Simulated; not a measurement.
# MoS2: a test of stability by relaxation, part 2 of 2

The task, for MoS2: disturb the structure and relax it again.

DFT PBE+D3(BJ), scalar-relativistic, plane waves, PAW.

### 6 Relaxing from there

Input file input.yaml:

```yaml
crystal:
  lattice:
    - [3.1493511271, 0.0, 0.0]
    - [-1.5746755636, 2.7274180815, 0.0]
    - [0.0, 0.0, 12.0907538561]
  atoms:
    - { symbol: Mo, position: [0.3344956578, 0.6434547609, 0.250015874] }
    - { symbol: Mo, position: [0.6678289911, 0.3101214276, 0.750015874] }
    - { symbol: S, position: [0.327521711, 0.7827261954, 0.6204111985] }
    - { symbol: S, position: [0.6678289911, 0.3101214276, 0.1205064425] }
    - { symbol: S, position: [0.3344956578, 0.6434547609, 0.8795253055] }
    - { symbol: S, position: [0.6678289911, 0.3101214276, 0.3795253055] }
basis:
  ecutwfc: 420
kpoints:
  mp_grid: { grid: [12, 12, 2] }
hamiltonian:
  xc: pbe
  dispersion: d3bj
scf:
  occupations: { method: gaussian, width: 0.05 }
output:
  forces: true
  stress: true
  eigenvalues: true
relax:
  adjacent_minimum: "off"
  f_tol: 0.01
  max_steps: 80
  cell: { stress_tol: 0.1 }
```

Run with:

```bash
$ dft run input.yaml --threads 1 --pin off --max-ram 2560MiB --backend cpu --events-out ev --progress --plain --runs-dir out
```

Output:

```text
Warning: RAYON_NUM_THREADS=1 ignored (pool sized by the plan → 1); use --threads N
Engine: dft, x86_64-unknown-linux-gnu
Pseudopotentials: kind: paw
Pseudopotential: Mo, paw, valence charge 14, recommended cutoff 420 eV (normal), Mo.paw
Pseudopotential: S, paw, valence charge 6, recommended cutoff 420 eV (normal), S.paw
Functional definition: PBE
  parameter kappa = 0.804
  parameter beta = 0.06672455060314922
  exchange = pbe_x(kappa = kappa, mu = beta*pi^2/3)
  correlation = pbe_c(beta = beta)
Crystal: 6 atoms, lattice volume = 103.855 Å³
Basis set: ecut = 420 eV, 2009 PW (Γ), exchange–correlation on 48×48×162 points (8 copies of the dense FFT grid, shifted against one another)
Bands: 32, of which v1, the nominal top of the filled ones, is band 26 counted from 1 (25 counted from 0)
Symmetry: 1 space group operations
Space group: P1 (ITA 1), of the structure as read, at distance tolerance 4.7e-5 Å
k-points: 148 of 288 (time reversal used)
Non-local potential: Mo, projectors of the file, l = 0: 3, l = 1: 2, l = 2: 2, l = 3: 1
Non-local potential: S, projectors of the file, l = 0: 2, l = 1: 2, l = 2: 2
PAW form: soft (Blöchl's): semilocal exchange-correlation on the pseudo side does not see the compensation charge
PAW one-centre angular grid: Mo, 590 points (default); XC on 64 Gauss nodes
PAW one-centre angular grid: S, 110 points (default); XC on 64 Gauss nodes
Initial density: superposition of atomic densities (neutral atoms: chi_scale 0, normalization atom), corrected by the library's trained network
Initial wavefunctions: pseudopotential atomic-orbital guess
Functional: x = pbe(κ = 0.804, μ = 0.2195149727645171), c = pbe(β = 0.06672455060314922)
SCF iter   1: F=—  HF=-13527.154143 eV  |F-HF|=—  |Δ(HF+E_count)|=         —  Δρ=6.23e-3  dr2=3.05e-2  ethr=1.77e-3  ⟨swp⟩=6.7  Hψ=20769  notcnv=0
preconditioner: auto → Resta (q_TF=auto, 2.431 Å⁻¹)  ε∞=9.0  [insulator: Δε(μ)=0.543 eV  Ē_g=7.747 eV  σ=0.050 eV  W_gap=1.00  n_scr=26 (ndim 8)  ℏωp=21.9 eV  f_vac=0.008  D(μ)=0.00/eV (n_scr^D=0)  ε∞_Penn≈9.0]
SCF iter   2: F=—  HF=-13527.158045 eV  |F-HF|=—  |Δ(HF+E_count)|=   3.90e-3  Δρ=3.51e-3  dr2=1.11e-2  ethr=5.87e-5  ⟨swp⟩=2.1  Hψ=7765  notcnv=0  defer=2
SCF iter   3: F=—  HF=-13527.160615 eV  |F-HF|=—  |Δ(HF+E_count)|=   2.57e-3  Δρ=3.55e-4  dr2=8.53e-4  ethr=2.14e-5  ⟨swp⟩=2.5  Hψ=6651  notcnv=0  defer=2
SCF iter   4: F=—  HF=-13527.160449 eV  |F-HF|=—  |Δ(HF+E_count)|=   1.65e-4  Δρ=1.57e-4  dr2=1.45e-4  ethr=1.64e-6  ⟨swp⟩=2.2  Hψ=5636  notcnv=0  defer=2
SCF iter   5: F=—  HF=-13527.160417 eV  |F-HF|=—  |Δ(HF+E_count)|=   3.29e-5  Δρ=5.73e-5  dr2=7.54e-6  ethr=2.79e-7  ⟨swp⟩=2.0  Hψ=5937  notcnv=0  defer=2
SCF iter   6: F=—  HF=-13527.160414 eV  |F-HF|=—  |Δ(HF+E_count)|=   2.44e-6  Δρ=1.41e-5  dr2=2.62e-7  ethr=1.45e-8  ⟨swp⟩=2.0  Hψ=6458  notcnv=0  defer=187
SCF iter   7: F=-13527.160414 eV  HF=-13527.160414 eV  |F-HF|=6.94e-9  |Δ(HF+E_count)|=   1.38e-7  Δρ=3.47e-6  dr2=1.72e-8  ethr=1.92e-10  ⟨swp⟩=9.0  Hψ=19776  notcnv=0
SCF 1 converged in 7 iterations: F = -13527.160414 eV  dr2 = 1.72e-8
relax step   1: F+E_penalty+E_count = -13527.16041426 eV  Δ(F+E_penalty+E_count) = +0.000e0 eV  max|allowed force component| = 3.963e0 eV/Å  Δτ_max = 0.0000 Å  P = +3.071 GPa  Ω = 103.855 Å³  (7 SCF iters, dr2 threshold 1.00e-7 eV, accepted)
Crystal: 6 atoms, lattice volume = 103.908 Å³
Basis set: ecut = 420 eV, 2001 PW (Γ), exchange–correlation on 48×48×162 points (8 copies of the dense FFT grid, shifted against one another)
Initial density: handed on by an earlier stage of this run
Initial wavefunctions: those handed on with the density
iter 1 solved again at ethr=1.82e-4 eV; its pass at ethr=3.10e-3 eV (dr2=9.48e-2 eV) is discarded
SCF iter   1: F=—  HF=-13528.042328 eV  |F-HF|=—  |Δ(HF+E_count)|=         —  Δρ=1.12e-2  dr2=9.18e-2  ethr=1.82e-4  ⟨swp⟩=1.2  Hψ=27332  notcnv=0
preconditioner: auto → Resta (q_TF=auto, 2.431 Å⁻¹)  ε∞=8.8  [insulator: Δε(μ)=0.766 eV  Ē_g=7.823 eV  σ=0.050 eV  W_gap=1.00  n_scr=26 (ndim 8)  ℏωp=21.9 eV  f_vac=0.009  D(μ)=0.00/eV (n_scr^D=0)  ε∞_Penn≈8.8]
SCF iter   2: F=—  HF=-13528.029132 eV  |F-HF|=—  |Δ(HF+E_count)|=   1.32e-2  Δρ=6.26e-3  dr2=2.59e-2  ethr=1.77e-4  ⟨swp⟩=2.0  Hψ=5555  notcnv=0
SCF iter   3: F=—  HF=-13528.025347 eV  |F-HF|=—  |Δ(HF+E_count)|=   3.79e-3  Δρ=6.74e-4  dr2=2.45e-4  ethr=4.97e-5  ⟨swp⟩=2.3  Hψ=8213  notcnv=0
SCF iter   4: F=—  HF=-13528.025416 eV  |F-HF|=—  |Δ(HF+E_count)|=   6.94e-5  Δρ=1.06e-4  dr2=8.94e-6  ethr=4.70e-7  ⟨swp⟩=2.2  Hψ=7819  notcnv=0
iter 5 did not close the SCF: its close was put off for the readings that it lacked (scf_convergence_deferred on its scf_iter line)
SCF iter   5: F=-13528.025422 eV  HF=-13528.025421 eV  |F-HF|=4.92e-7  |Δ(HF+E_count)|=   5.27e-6  Δρ=2.26e-5  dr2=5.84e-7  ethr=1.72e-8  ⟨swp⟩=2.1  Hψ=6847  notcnv=0
SCF iter   6: F=-13528.025422 eV  HF=-13528.025422 eV  |F-HF|=5.00e-8  |Δ(HF+E_count)|=   5.44e-7  Δρ=5.99e-6  dr2=5.49e-8  ethr=1.12e-9  ⟨swp⟩=3.6  Hψ=19083  notcnv=0
SCF 2 converged in 6 iterations: F = -13528.025422 eV  dr2 = 5.49e-8
relax step   2: F+E_penalty+E_count = -13528.02542187 eV  Δ(F+E_penalty+E_count) = -8.650e-1 eV  max|allowed force component| = 9.457e-1 eV/Å  Δτ_max = 0.1947 Å  P = -0.328 GPa  Ω = 103.908 Å³  energy of the carried Pulay correction = -6.533e-6 eV  (6 SCF iters, dr2 threshold 6.00e-7 eV, accepted)
Crystal: 6 atoms, lattice volume = 104.895 Å³
Basis set: ecut = 420 eV, 2023 PW (Γ), exchange–correlation on 48×48×162 points (8 copies of the dense FFT grid, shifted against one another)
iter 1 solved again at ethr=1.53e-4 eV; its pass at ethr=3.10e-3 eV (dr2=7.94e-2 eV) is discarded
SCF iter   1: F=—  HF=-13528.086902 eV  |F-HF|=—  |Δ(HF+E_count)|=         —  Δρ=1.09e-2  dr2=7.83e-2  ethr=1.53e-4  ⟨swp⟩=1.2  Hψ=26286  notcnv=0
preconditioner: auto → Resta (q_TF=auto, 2.427 Å⁻¹)  ε∞=8.7  [insulator: Δε(μ)=0.807 eV  Ē_g=7.839 eV  σ=0.050 eV  W_gap=1.00  n_scr=26 (ndim 8)  ℏωp=21.8 eV  f_vac=0.013  D(μ)=0.00/eV (n_scr^D=0)  ε∞_Penn≈8.7]
SCF iter   2: F=—  HF=-13528.076232 eV  |F-HF|=—  |Δ(HF+E_count)|=   1.07e-2  Δρ=6.21e-3  dr2=2.41e-2  ethr=1.51e-4  ⟨swp⟩=1.1  Hψ=4748  notcnv=0
SCF iter   3: F=—  HF=-13528.072945 eV  |F-HF|=—  |Δ(HF+E_count)|=   3.29e-3  Δρ=1.10e-3  dr2=2.77e-3  ethr=4.63e-5  ⟨swp⟩=2.5  Hψ=7997  notcnv=0
SCF iter   4: F=—  HF=-13528.072689 eV  |F-HF|=—  |Δ(HF+E_count)|=   2.56e-4  Δρ=3.71e-4  dr2=1.98e-4  ethr=5.33e-6  ⟨swp⟩=2.0  Hψ=6063  notcnv=0
SCF iter   5: F=—  HF=-13528.072713 eV  |F-HF|=—  |Δ(HF+E_count)|=   2.47e-5  Δρ=1.55e-4  dr2=5.70e-5  ethr=3.80e-7  ⟨swp⟩=2.0  Hψ=6879  notcnv=0
SCF iter   6: F=—  HF=-13528.072714 eV  |F-HF|=—  |Δ(HF+E_count)|=   9.52e-7  Δρ=5.09e-5  dr2=7.87e-6  ethr=1.10e-7  ⟨swp⟩=2.1  Hψ=6123  notcnv=0
SCF iter   7: F=—  HF=-13528.072716 eV  |F-HF|=—  |Δ(HF+E_count)|=   1.40e-6  Δρ=2.00e-5  dr2=1.36e-6  ethr=1.51e-8  ⟨swp⟩=2.0  Hψ=6617  notcnv=0
SCF iter   8: F=-13528.072716 eV  HF=-13528.072716 eV  |F-HF|=6.03e-8  |Δ(HF+E_count)|=   5.76e-8  Δρ=7.33e-6  dr2=1.27e-7  ethr=1.15e-9  ⟨swp⟩=5.3  Hψ=18244  notcnv=0
SCF 3 converged in 8 iterations: F = -13528.072716 eV  dr2 = 1.27e-7
relax step   3: F+E_penalty+E_count = -13528.07271564 eV  Δ(F+E_penalty+E_count) = -4.729e-2 eV  max|allowed force component| = 5.087e-1 eV/Å  Δτ_max = 0.1926 Å  P = +0.378 GPa  Ω = 104.895 Å³  energy of the carried Pulay correction = -1.270e-4 eV  (8 SCF iters, dr2 threshold 6.00e-7 eV, accepted)
Crystal: 6 atoms, lattice volume = 104.480 Å³
iter 1 solved again at ethr=1.87e-5 eV; its pass at ethr=3.10e-3 eV (dr2=9.71e-3 eV) is discarded
SCF iter   1: F=—  HF=-13528.094186 eV  |F-HF|=—  |Δ(HF+E_count)|=         —  Δρ=4.08e-3  dr2=9.63e-3  ethr=1.87e-5  ⟨swp⟩=2.1  Hψ=27384  notcnv=0
preconditioner: auto → Resta (q_TF=auto, 2.429 Å⁻¹)  ε∞=8.7  [insulator: Δε(μ)=0.801 eV  Ē_g=7.833 eV  σ=0.050 eV  W_gap=1.00  n_scr=26 (ndim 8)  ℏωp=21.8 eV  f_vac=0.010  D(μ)=0.00/eV (n_scr^D=0)  ε∞_Penn≈8.7]
SCF iter   2: F=—  HF=-13528.093203 eV  |F-HF|=—  |Δ(HF+E_count)|=   9.83e-4  Δρ=2.27e-3  dr2=2.80e-3  ethr=1.85e-5  ⟨swp⟩=1.0  Hψ=4740  notcnv=0
SCF iter   3: F=—  HF=-13528.092965 eV  |F-HF|=—  |Δ(HF+E_count)|=   2.39e-4  Δρ=4.56e-4  dr2=5.07e-4  ethr=5.39e-6  ⟨swp⟩=2.7  Hψ=7641  notcnv=0
SCF iter   4: F=—  HF=-13528.092926 eV  |F-HF|=—  |Δ(HF+E_count)|=   3.81e-5  Δρ=1.36e-4  dr2=2.58e-5  ethr=9.74e-7  ⟨swp⟩=2.0  Hψ=5850  notcnv=0
SCF iter   5: F=—  HF=-13528.092930 eV  |F-HF|=—  |Δ(HF+E_count)|=   4.05e-6  Δρ=7.40e-5  dr2=9.84e-6  ethr=4.97e-8  ⟨swp⟩=2.0  Hψ=6784  notcnv=0
SCF iter   6: F=—  HF=-13528.092931 eV  |F-HF|=—  |Δ(HF+E_count)|=   5.00e-7  Δρ=1.88e-5  dr2=9.58e-7  ethr=1.89e-8  ⟨swp⟩=2.0  Hψ=6365  notcnv=0
SCF iter   7: F=-13528.092931 eV  HF=-13528.092931 eV  |F-HF|=3.45e-8  |Δ(HF+E_count)|=   2.62e-7  Δρ=6.50e-6  dr2=1.21e-7  ethr=1.15e-9  ⟨swp⟩=4.8  Hψ=17229  notcnv=0
SCF 4 converged in 7 iterations: F = -13528.092931 eV  dr2 = 1.21e-7
relax step   4: F+E_penalty+E_count = -13528.09293119 eV  Δ(F+E_penalty+E_count) = -2.022e-2 eV  max|allowed force component| = 2.296e-1 eV/Å  Δτ_max = 0.0513 Å  P = +0.060 GPa  Ω = 104.480 Å³  energy of the carried Pulay correction = -7.646e-5 eV  (7 SCF iters, dr2 threshold 6.00e-7 eV, accepted)
Crystal: 6 atoms, lattice volume = 103.875 Å³
iter 1 solved again at ethr=1.09e-5 eV; its pass at ethr=3.10e-3 eV (dr2=5.68e-3 eV) is discarded
SCF iter   1: F=—  HF=-13528.098541 eV  |F-HF|=—  |Δ(HF+E_count)|=         —  Δρ=2.65e-3  dr2=5.56e-3  ethr=1.09e-5  ⟨swp⟩=2.0  Hψ=24616  notcnv=0
preconditioner: auto → Resta (q_TF=auto, 2.431 Å⁻¹)  ε∞=8.8  [insulator: Δε(μ)=0.782 eV  Ē_g=7.835 eV  σ=0.050 eV  W_gap=1.00  n_scr=26 (ndim 8)  ℏωp=21.9 eV  f_vac=0.009  D(μ)=0.00/eV (n_scr^D=0)  ε∞_Penn≈8.8]
SCF iter   2: F=—  HF=-13528.097951 eV  |F-HF|=—  |Δ(HF+E_count)|=   5.90e-4  Δρ=1.45e-3  dr2=1.51e-3  ethr=1.07e-5  ⟨swp⟩=1.0  Hψ=4736  notcnv=0
SCF iter   3: F=—  HF=-13528.097756 eV  |F-HF|=—  |Δ(HF+E_count)|=   1.95e-4  Δρ=1.66e-4  dr2=3.66e-5  ethr=2.90e-6  ⟨swp⟩=2.3  Hψ=7111  notcnv=0
SCF iter   4: F=—  HF=-13528.097772 eV  |F-HF|=—  |Δ(HF+E_count)|=   1.55e-5  Δρ=4.64e-5  dr2=3.97e-6  ethr=7.04e-8  ⟨swp⟩=2.6  Hψ=7425  notcnv=0
iter 5 did not close the SCF: its close was put off for the readings that it lacked (scf_convergence_deferred on its scf_iter line)
SCF iter   5: F=-13528.097774 eV  HF=-13528.097774 eV  |F-HF|=1.08e-7  |Δ(HF+E_count)|=   1.59e-6  Δρ=1.19e-5  dr2=3.08e-7  ethr=7.63e-9  ⟨swp⟩=2.0  Hψ=6651  notcnv=0
SCF iter   6: F=-13528.097774 eV  HF=-13528.097774 eV  |F-HF|=4.86e-9  |Δ(HF+E_count)|=   2.24e-7  Δρ=3.19e-6  dr2=2.27e-8  ethr=5.91e-10  ⟨swp⟩=2.6  Hψ=16865  notcnv=0
SCF 5 converged in 6 iterations: F = -13528.097774 eV  dr2 = 2.27e-8
relax step   5: F+E_penalty+E_count = -13528.09777374 eV  Δ(F+E_penalty+E_count) = -4.843e-3 eV  max|allowed force component| = 5.928e-3 eV/Å  Δτ_max = 0.0327 Å  P = +0.003 GPa  Ω = 103.875 Å³  energy of the carried Pulay correction = -2.470e-6 eV  (6 SCF iters, dr2 threshold 6.00e-7 eV, accepted)
Initial wavefunctions: pseudopotential atomic-orbital guess (no wavefunctions were taken with the density)
iter 1 solved again at ethr=1.15e-7 eV; its pass at ethr=3.10e-3 eV (dr2=5.96e-5 eV) is discarded
SCF iter   1: F=—  HF=-13528.097764 eV  |F-HF|=—  |Δ(HF+E_count)|=         —  Δρ=8.82e-6  dr2=2.51e-8  ethr=1.15e-7  ⟨swp⟩=3.7  Hψ=35176  notcnv=0
preconditioner: auto → Resta (q_TF=auto, 2.431 Å⁻¹)  ε∞=8.8  [insulator: Δε(μ)=0.786 eV  Ē_g=7.833 eV  σ=0.050 eV  W_gap=1.00  n_scr=26 (ndim 8)  ℏωp=21.9 eV  f_vac=0.009  D(μ)=0.00/eV (n_scr^D=0)  ε∞_Penn≈8.8]
SCF iter   2: F=—  HF=-13528.097776 eV  |F-HF|=—  |Δ(HF+E_count)|=   1.20e-5  Δρ=4.66e-6  dr2=1.29e-8  ethr=4.83e-11  ⟨swp⟩=3.1  Hψ=9852  notcnv=0
SCF iter   3: F=—  HF=-13528.097776 eV  |F-HF|=—  |Δ(HF+E_count)|=   2.34e-7  Δρ=1.07e-6  dr2=3.23e-9  ethr=2.47e-11  ⟨swp⟩=2.0  Hψ=6673  notcnv=0
SCF iter   4: F=—  HF=-13528.097776 eV  |F-HF|=—  |Δ(HF+E_count)|=   1.77e-9  Δρ=6.42e-7  dr2=4.19e-10  ethr=6.21e-12  ⟨swp⟩=2.0  Hψ=7079  notcnv=0
iter 5 did not close the SCF: its close was put off for the readings that it lacked (scf_convergence_deferred on its scf_iter line)
SCF iter   5: F=-13528.097776 eV  HF=-13528.097776 eV  |F-HF|=1.82e-11  |Δ(HF+E_count)|=   2.00e-9  Δρ=1.51e-7  dr2=3.55e-11  ethr=1.00e-12  ⟨swp⟩=2.0  Hψ=6601  notcnv=0
SCF iter   6: F=-13528.097776 eV  HF=-13528.097776 eV  |F-HF|=3.64e-12  |Δ(HF+E_count)|=  3.64e-12  Δρ=2.99e-8  dr2=2.37e-12  ethr=1.00e-12  ⟨swp⟩=3.0  Hψ=14324  notcnv=0
SCF 6 converged in 6 iterations: F = -13528.097776 eV  dr2 = 2.37e-12
relax step   6: F+E_penalty+E_count = -13528.09777582 eV  Δ(F+E_penalty+E_count) = -2.076e-6 eV  max|allowed force component| = 5.918e-3 eV/Å  Δτ_max = 0.0000 Å  P = +0.002 GPa  Ω = 103.875 Å³  stress off target by 8.34e-3 GPa  SCF on the basis re-selected at this cell (its energy is not comparable with the rows above)  (6 SCF iters)
basis re-selected at this cell: Δ(F+E_penalty+E_count) = -2.076e-6 eV, ΔP = -0.000 GPa vs the last step (what re-selecting the basis moved, of the pressure what is left beyond the Pulay correction that the steps carried, after the strain that the cell walked since its last selection, with what the two solves' SCF thresholds leave and, on support functions, any second-order correction that the steps lacked; it is no measure of the basis error at this ecutwfc). This SCF's stress stands 8.34e-3 GPa from its target on what of the cell is left free (relax.cell.stress_tol is 1.00e-1 GPa) and its largest allowed force component is 5.92e-3 eV/Å (relax.f_tol is 1.00e-2 eV/Å): within both
SCF converged after 6 iterations
Free energy (F): -13528.097776 eV
Harris-Foulkes:  -13528.097776 eV  (|F-HF|=3.64e-12)
Internal energy: -13528.097776 eV  (E = F + TS)
E sigma→0 (E₀):  -13528.097776 eV
Fermi energy:    11.854787 eV
--- Per-component energies (eV) ---
  E_band       = -286.999510
  E_kinetic    = 1314.467432
  E_local      = -3763.504916  (includes V_loc(G=0)·N_el)
  E_nonlocal   = 398.550902
  E_hartree    = 1440.900428
  E_xc         = -758.060787
  E_vxc        = -811.468389  (∫ρ·V_xc dr)
  E_paw        = -8803.190075  (= ΣΔE_a)
  E_vpaw       = -306.845520  (= ΣTr[D̂ρ^β])
  E_aug_tail   = 0.000084  (compensation charges beyond the density's cutoff)
  E_ewald      = -3354.635909
  E_disp       = -2.624936  (pairwise vdW)
  E_smearing   = -0.000000  (= −TS)
  E_closure    = 0.000000  (closes the sum)
  Σ components = -13528.097776   (vs F -13528.097776, Δ=0.00e0)
--- Forces (eV/Å), atoms counted from 1 ---
  atom   1  Mo    -0.00005512    -0.00170008     0.00110976
  atom   2  Mo     0.00156763     0.00105549     0.00263125
  atom   3  S     -0.00226250     0.00038796    -0.00591833
  atom   4  S     -0.00155052     0.00115538     0.00153741
  atom   5  S      0.00254237    -0.00025408    -0.00126950
  atom   6  S     -0.00024188    -0.00064466     0.00190943
  max |Σ_I F_I| component: 1.54e-8 eV/Å
--- Stress (GPa, compression-positive) ---
        0.007248      -0.001523       0.003540
       -0.001523       0.003543       0.002991
        0.003540       0.002991      -0.004521
  P = ⅓ Tr σ = 0.0021 GPa (0.021 kbar)
--- Band table (eV; the first three rows and the last of 148) ---
  k-point 0: bands = ["-50.0874", "-50.0873", "-24.2485", "-24.2483", "-24.0043", "-24.0042", "-24.0042", "-24.0041", "-3.6681", "-3.3255", "-2.4677", "-1.9114", "4.3870", "5.5911", "7.7580", "8.1347", "8.1353", "8.1518", "8.1521", "9.2418", "9.2424", "9.3024", "9.3031", "10.1808", "10.3552", "11.4645", "13.5453", "13.5475", "13.5811", "13.5824", "13.6865", "13.6886"]
  k-point 1: bands = ["-50.0874", "-50.0873", "-24.2485", "-24.2483", "-24.0043", "-24.0042", "-24.0042", "-24.0041", "-3.5303", "-3.5272", "-2.1636", "-2.1597", "4.8813", "4.8876", "8.1426", "8.1432", "8.1435", "8.1439", "8.7850", "8.7921", "9.2717", "9.2722", "9.2726", "9.2732", "11.1944", "11.2005", "13.5487", "13.5496", "13.5505", "13.5512", "13.8097", "13.8112"]
  k-point 2: bands = ["-50.0845", "-50.0844", "-24.2429", "-24.2427", "-24.0328", "-24.0327", "-24.0107", "-24.0106", "-3.5600", "-3.2193", "-2.4146", "-1.8744", "4.5104", "5.7110", "7.5607", "7.8924", "7.9202", "8.2428", "8.2670", "8.8588", "9.0689", "9.1358", "9.3692", "10.1969", "10.4701", "11.2378", "13.4361", "13.4769", "13.5385", "13.5540", "13.6290", "13.7074"]
  k-point 147: bands = ["-50.0442", "-50.0441", "-24.4179", "-24.4177", "-24.1638", "-24.1637", "-24.0999", "-24.0998", "-1.5491", "-1.5461", "-1.3584", "-1.3563", "4.8004", "4.8036", "5.6723", "5.6739", "6.6670", "6.6722", "7.5501", "7.5513", "8.7335", "8.7397", "9.8023", "9.8046", "10.0569", "10.0591", "13.0920", "13.0926", "13.6122", "13.6142", "14.6586", "14.6594"]
--- Relaxed structure (5 steps of the walk, 5 accepted, 1 SCFs on fresh bases) ---
  F+E_penalty+E_count = -13528.09777582 eV   max|allowed force component| = 5.918e-3 eV/Å   (the final SCF, on the basis selected at the relaxed cell)
  cell:  # Å, volume = 103.8748 Å³
    - [3.149225721668418, 6.21723832774919e-5, 0.0007869972275876207]
    - [-1.5745590180208748, 2.727324093289109, -0.0009791143884388715]
    - [0.0030213810337995045, -0.002596058240340478, 12.093859321717632]
  atoms:
    - { symbol: Mo, position: [0.3343988229699818, 0.6672613492824114, 0.249835930578492] }
    - { symbol: Mo, position: [0.6655893757414212, 0.3327463513805929, 0.7501572789030249] }
    - { symbol: S, position: [0.3324627004885175, 0.6658468622446746, 0.6206986045625662] }
    - { symbol: S, position: [0.6678568428036673, 0.33363651154336105, 0.12035903999222107] }
    - { symbol: S, position: [0.33207818722275967, 0.6663368737810398, 0.8796350639933564] }
    - { symbol: S, position: [0.6676140706736527, 0.33417205176792114, 0.37931408197034] }
```

Wall time 3.8 min (1 thread of Intel Xeon Platinum 8259CL at 2.50GHz (Skylake/Cascade Lake), shared host); peak memory 0.69 GiB.

Relaxation path:

```csv
step,E - E(step 1) (eV/cell),largest force component (eV/Å),pressure (GPa),volume (Å³)
1,0.0000,3.9630,3.07,103.85
2,-0.8650,0.9457,-0.33,103.91
3,-0.9123,0.5087,0.38,104.89
4,-0.9325,0.2296,0.06,104.48
5,-0.9374,0.0059,0.00,103.87
6,-0.9374,0.0059,0.00,103.87
```

Step 1 is the start. Step 6 repeats the geometry before it on a plane-wave basis chosen anew for that cell, so its energy need not be comparable with the rows above.

|  | before | after | change |
| --- | --- | --- | --- |
| a (Å) | 3.149 | 3.149 | 0.0 % |
| b (Å) | 3.149 | 3.149 | 0.0 % |
| c (Å) | 12.091 | 12.094 | 0.0 % |
| α (°) | 90.00 | 90.04 | 0.0 % |
| β (°) | 90.00 | 89.97 | 0.0 % |
| volume (Å³/atom) | 17.31 | 17.31 | 0.0 % |
| shortest distance (Å) | 2.141 | 2.399 | +12.1 % |
| space group (0.01 Å) | P1 | Cmcm | changed |

### 7 Summary of results

The summary covers parts 1 to 2. Changes of volume or cell count from the first structure of part 1.

| quantity | value |
| --- | --- |
| cost of the disturbance | 156.2 meV/atom |
| end of the relaxation, from the reference | +0.0 meV/atom |
| final space group | P6_3/mmc (tolerance 0.05 Å; reference P6_3/mmc) |
| volume change | +0.02 % |
| step 5, run with ecutrho_ratio 12, lower_state_search light, spin_polarized true (against step 4) | 0.0 meV/atom |

The relaxation returns to the undisturbed structure, within 1.5 meV/atom: a sign of a true local minimum against this disturbance.
